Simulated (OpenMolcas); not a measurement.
# Os⁵⁺ among point charges: CASSCF and CASPT2 levels and susceptibility, part 2 of 2

Aim: the splitting of the states of Os⁵⁺ in the field of 8 point charges, its lowest levels with spin-orbit coupling and its magnetic susceptibility.

OpenMolcas 26.06; ANO-RCC-VDZP, DKH2, active space 3 electrons in 5 orbitals (5d), orbitals: per spin and parity. Surroundings: 8 point charges of -0.96 e arranged as a cube (Oh), 1.93 Å from the ion. The steps go on from the part before.

**6. CASPT2: IPEA 0.25, imaginary shift 0.1 (closed shells correlated: 5s 5p)**

a.inp reads:

```
>>> COPY JOB001 $Project.JobIph
&CASPT2
Multistate=10 1 2 3 4 5 6 7 8 9 10
NoMult
Frozen=14 16
IPEA=0.25
Imaginary=0.1
MaxIter=60
WThr=0.0 0.3 0.05
PrWF=0.5
NoMix
>>> COPY JOB002 $Project.JobIph
&CASPT2
Multistate=40 1 2 3 4 5 6 7 8 9 10 11 12 13 14 15 16 17 18 19 20 21 22
23 24 25 26 27 28 29 30 31 32 33 34 35 36 37 38 39 40
NoMult
Frozen=14 16
IPEA=0.25
Imaginary=0.1
MaxIter=60
WThr=0.0 0.3 0.05
PrWF=0.5
NoMix
```

The log of the run:

```text
Orbital specifications:
      -----------------------

      Symmetry species                           1   2
                                                ag  au
      Frozen orbitals                           14  16
      Inactive orbitals                          1   3
      Active orbitals                            5   0
      Secondary orbitals                        16  13
      Deleted orbitals                           0   0
      Number of basis functions                 36  32
Type of calculation                        SS-CASPT2
      Fock operator                              state-specific
      IPEA shift                                 0.25
      Real shift                                 0.00
      Imaginary shift                            0.10
      The input orbitals will be transformed to quasi-canonical
Reference energy:      -17242.7995541121
      E2 (Non-variational):      -0.1682882353
      Shift correction:          -0.0000509417
      E2 (Variational):          -0.1683391769
      Total energy:          -17242.9678932891
      Residual norm:              0.0000007437
      Reference weight:           0.97277
      Contributions to the CASPT2 correlation energy
      Active & Virtual Only:         -0.0094646626
      One Inactive Excited:          -0.0755805952
      Two Inactive Excited:          -0.0832429775
Reference energy:      -17242.7995541121
      E2 (Non-variational):      -0.1681984591
      Shift correction:          -0.0000508322
      E2 (Variational):          -0.1682492913
      Total energy:          -17242.9678034034
      Residual norm:              0.0000007234
      Reference weight:           0.97280
      Contributions to the CASPT2 correlation energy
      Active & Virtual Only:         -0.0094602853
      One Inactive Excited:          -0.0755304025
      Two Inactive Excited:          -0.0832077713
::    CASPT2 Root  1     Total energy: -17242.96789329
::    CASPT2 Root  2     Total energy: -17242.96780340
::    CASPT2 Root  3     Total energy: -17242.96797263
::    CASPT2 Root  4     Total energy: -17242.94910470
::    CASPT2 Root  5     Total energy: -17242.94878716
::    CASPT2 Root  6     Total energy: -17242.94938568
::    CASPT2 Root  7     Total energy: -17242.92451409
::    CASPT2 Root  8     Total energy: -17242.89763190
::    CASPT2 Root  9     Total energy: -17242.89811919
::    CASPT2 Root 10     Total energy: -17242.89812773
Orbital specifications:
      -----------------------

      Symmetry species                           1   2
                                                ag  au
      Frozen orbitals                           14  16
      Inactive orbitals                          1   3
      Active orbitals                            5   0
      Secondary orbitals                        16  13
      Deleted orbitals                           0   0
      Number of basis functions                 36  32
Type of calculation                        SS-CASPT2
      Fock operator                              state-specific
      IPEA shift                                 0.25
      Real shift                                 0.00
      Imaginary shift                            0.10
      The input orbitals will be transformed to quasi-canonical
Reference energy:      -17242.7437950527
      E2 (Non-variational):      -0.1716708737
      Shift correction:          -0.0000585179
      E2 (Variational):          -0.1717293917
      Total energy:          -17242.9155244444
      Residual norm:              0.0000003469
      Reference weight:           0.97191
      Contributions to the CASPT2 correlation energy
      Active & Virtual Only:         -0.0118879611
      One Inactive Excited:          -0.0753972433
      Two Inactive Excited:          -0.0843856694
Reference energy:      -17242.7437950527
      E2 (Non-variational):      -0.1716939709
      Shift correction:          -0.0000597111
      E2 (Variational):          -0.1717536821
      Total energy:          -17242.9155487348
      Residual norm:              0.0000003628
      Reference weight:           0.97186
      Contributions to the CASPT2 correlation energy
      Active & Virtual Only:         -0.0119118801
      One Inactive Excited:          -0.0753963627
      Two Inactive Excited:          -0.0843857282
::    CASPT2 Root  1     Total energy: -17242.91552444
::    CASPT2 Root  2     Total energy: -17242.91554873
::    CASPT2 Root  3     Total energy: -17242.90165535
::    CASPT2 Root  4     Total energy: -17242.90144676
::    CASPT2 Root  5     Total energy: -17242.90154516
::    CASPT2 Root  6     Total energy: -17242.90011722
::    CASPT2 Root  7     Total energy: -17242.90010610
::    CASPT2 Root  8     Total energy: -17242.90012112
::    CASPT2 Root  9     Total energy: -17242.88715564
::    CASPT2 Root 10     Total energy: -17242.88669413
::    CASPT2 Root 11     Total energy: -17242.88669872
::    CASPT2 Root 12     Total energy: -17242.88670773
::    CASPT2 Root 13     Total energy: -17242.87367796
::    CASPT2 Root 14     Total energy: -17242.87362720
::    CASPT2 Root 15     Total energy: -17242.87372471
::    CASPT2 Root 16     Total energy: -17242.86992970
::    CASPT2 Root 17     Total energy: -17242.86980059
::    CASPT2 Root 18     Total energy: -17242.86937482
::    CASPT2 Root 19     Total energy: -17242.86334591
::    CASPT2 Root 20     Total energy: -17242.86328290
::    CASPT2 Root 21     Total energy: -17242.85682893
::    CASPT2 Root 22     Total energy: -17242.85683430
::    CASPT2 Root 23     Total energy: -17242.85682833
::    CASPT2 Root 24     Total energy: -17242.85232864
::    CASPT2 Root 25     Total energy: -17242.85239357
::    CASPT2 Root 26     Total energy: -17242.85235041
::    CASPT2 Root 27     Total energy: -17242.85407308
::    CASPT2 Root 28     Total energy: -17242.85423404
::    CASPT2 Root 29     Total energy: -17242.81996530
::    CASPT2 Root 30     Total energy: -17242.81994383
```

This run: 6.6 s of run time, 1 thread of Intel Xeon Platinum 8375C at 2.90GHz (Ice Lake), shared host.

SS-CASPT2: lowest energy less the reference's lowest, -0.1683 hartree; reference weights 0.966 to 0.973.

States without spin-orbit coupling:

| state | degeneracy | E (cm-1) | free-ion L (%) |
| --- | --- | --- | --- |
| 4T1 | 3 | 0 | F (99) |
| 4T2 | 3 | 4126 | F (100) |
| 4A2 | 1 | 9520 | F (100) |
| 2E | 2 | 11490 | G (58) |
| 2T2 | 3 | 14560 | G (85) |
| 2T1 | 3 | 14875 | G (70) |
| 4T1 | 3 | 15348 | P (99) |
| 2A1 | 1 | 17719 | G (100) |
| 2T1 | 3 | 17819 | P (66) |
| 2T2 | 3 | 20677 | H (69) |
| 2T1 | 3 | 21550 | H (78) |
| 2E | 2 | 22952 | H (69) |
| 2T2 | 3 | 24375 | D (72) |
| 2E | 2 | 24962 | D (60) |
| 2T1 | 3 | 25356 | H (61) |
| 2T2 | 3 | 32470 | F (97) |
| 2T1 | 3 | 33187 | F (93) |
| 2A2 | 1 | 33837 | F (100) |
| 2T2 | 3 | 51238 | D (96) |
| 2E | 2 | 51444 | D (100) |

With spin-orbit coupling:

```tsv
E (cm-1)	Degeneracy	Label	2S+1	g
0	4	Γ8	4	
6160	2	Γ7	4	1.99 1.99 1.99
8270	4	Γ8	4	
12890	4	Γ8	4	
13190	2	Γ7	4	3.67 3.67 3.67
13470	2	Γ6	4	0.58 0.58 0.58
15250	4	Γ8	2	
15610	2	Γ6	4	2.26 2.26 2.26
18010	4	Γ8	4	
18640	4	Γ8	2	
19130	2	Γ6	4	2.12 2.12 2.12
24820	2	Γ7	2	2.80 2.80 2.80
24870	4	Γ8	2	
25750	2	Γ6	2	0.26 0.26 0.26
26770	4	Γ8	2	
27770	2	Γ6	2	1.37 1.37 1.37
28070	2	Γ7	4	2.55 2.55 2.55
28170	4	Γ8	4	
29470	4	Γ8	2	
32860	4	Γ8	2	
33260	2	Γ6	2	1.29 1.29 1.29
34660	4	Γ8	2	
35650	2	Γ6	2	3.57 3.57 3.57
36160	2	Γ7	2	3.62 3.62 3.62
```

Powder χT (cm³ K/mol): 0.10 at 2 K, 0.10 at 5 K, 0.10 at 10 K, 0.10 at 20 K, 0.10 at 50 K, 0.11 at 100 K, 0.11 at 150 K, 0.11 at 200 K, 0.12 at 250 K, 0.12 at 300 K.

A ligand-field fit to the states below 45000 cm-1 gives 10Dq = -5085 cm-1, B = 788 cm-1 and C = 3525 cm-1 (C/B = 4.47), with a deviation of 279 cm-1.

**7. The methods side by side**

A. CASSCF
B. SS-CASPT2, IPEA 0.25, imaginary shift 0.1 (closed shells correlated: 5s 5p)

| method | ground state | first state of that spin (cm-1) | first gap with spin-orbit (cm-1) | χT at 300 K |
| --- | --- | --- | --- | --- |
| A | 4T1 | 4T2 4218 | 5971.3 | 0.12 |
| B | 4T1 | 4T2 4126 | 6161.6 | 0.12 |

**8. Summary of results**

What follows sums up all 2 parts.

```
                                            quantity                                                                        value
                                              method  SS-CASPT2, IPEA 0.25, imaginary shift 0.1 (closed shells correlated: 5s 5p)
                              spin-free ground state                                              4T1, 3-fold in its orbital part
first state of the same spin within the active space                                                             4T2 at 4130 cm⁻¹
                                        lowest level                                                                    4-fold Γ8
                                          next level                                                                  6161.6 cm⁻¹
                                         χT at 300 K                                                               0.12 cm³ K/mol
                           effective moment at 300 K                                                                      0.99 μB
```

Cost by method:

```
                                              method  time of its own steps  time with the reference
                                           A. CASSCF                   13 s                     13 s
B. SS-CASPT2, IPEA 0.25, imaginary shift 0.1, +5s 5p                  6.6 s                     19 s
```

Times are of one thread on a shared host.

**Reading.** The spin-free ground state (4T1) comes to 99 % from free-ion F terms and keeps the highest spin of the shell. χT at 300 K is 0.12, against 1.88 cm³ K/mol for the spin alone, so spin-orbit coupling lowers it. A ligand-field fit to the states below 45000 cm-1 gives 10Dq = -5085 cm-1, B = 788 cm-1 and C = 3525 cm-1 (C/B = 4.47), with a deviation of 279 cm-1. CASPT2 does not keep the components of a term degenerate, and the means are used. The field of point charges can differ much from that of real complexes. Point charges carry no covalency, so the field is a model and not that of real ligands.
